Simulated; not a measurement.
Here is a calculation.

File input.yaml:

```yaml
crystal:
  lattice:
    - [1.412615, -5.210747, 0.0]
    - [1.412615, 5.210747, 0.0]
    - [0.0, 0.0, 4.343424]
  atoms:
    - { symbol: Cu, position: [0.167253, 0.832747, 0.75] }
    - { symbol: Cu, position: [0.832747, 0.167253, 0.25] }
    - { symbol: O, position: [0.78897, 0.21103, 0.75] }
    - { symbol: O, position: [0.21103, 0.78897, 0.25] }
    - { symbol: O, position: [0.551486, 0.448514, 0.75] }
    - { symbol: O, position: [0.448514, 0.551486, 0.25] }
hamiltonian:
  xc: lda
  pseudopotentials: { kind: paw }
kpoints:
  mp_grid: { grid: [10, 10, 6] }
  band_path:
    path:
      - [[0.0, 0.0, 0.0], [0.2683733209, 0.2683733209, 0.0], [0.0, 0.5, 0.0], [0.0, 0.5, 0.5], [0.2683733209, 0.2683733209, 0.5], [0.0, 0.0, 0.5], [0.0, 0.0, 0.0], [-0.5, 0.5, 0.0], [-0.2683733209, 0.7316266791, 0.0], [-0.2683733209, 0.7316266791, 0.5], [-0.5, 0.5, 0.5], [-0.5, 0.5, 0.0]]
      - [[0.0, 0.0, 0.5], [-0.5, 0.5, 0.5]]
    npoints: 14
scf:
  occupations: { method: fermi_dirac, width: 0.05 }
  n_extra_bands: 15
output:
  forces: true
  stress: true
  eigenvalues: true
  fatbands: true
  write_density: true
  write_potential: true
  elf: true
  volumetric_format: npy
```

Potentials or basis: built-in PAW.

Command:

```sh
$ dft run input.yaml --threads 2 --pin off --max-ram 5632MiB --backend cpu --events-out ev --progress --plain --runs-dir out
```

Q: What does it give for the largest force?

A: 0.791 eV/Å.

Q: Predict the pressure.

A: -14.9 GPa.

Stress tensor (GPa, compression positive):
```
-17.84   0.00   0.00
  0.00 -15.02   0.00
  0.00   0.00 -11.71
```

Caveat: the pressure holds a Pulay correction of +1.1 GPa for the finite cutoff; the run has no spin polarisation; semilocal functionals often make such compounds metallic where correlation or magnetic order opens a gap, which also shifts bond lengths; the PAW data sets come from PBE, with cores solved anew for the run's functional, which leaves a small shift of forces and pressure.

Time and hardware: a run of the LDA band structure behind this (6 atoms in its input) took 27 s on 2 threads of Arm Neoverse V1, with a peak memory of 0.63 GiB. The host was shared, and the program was a development build.
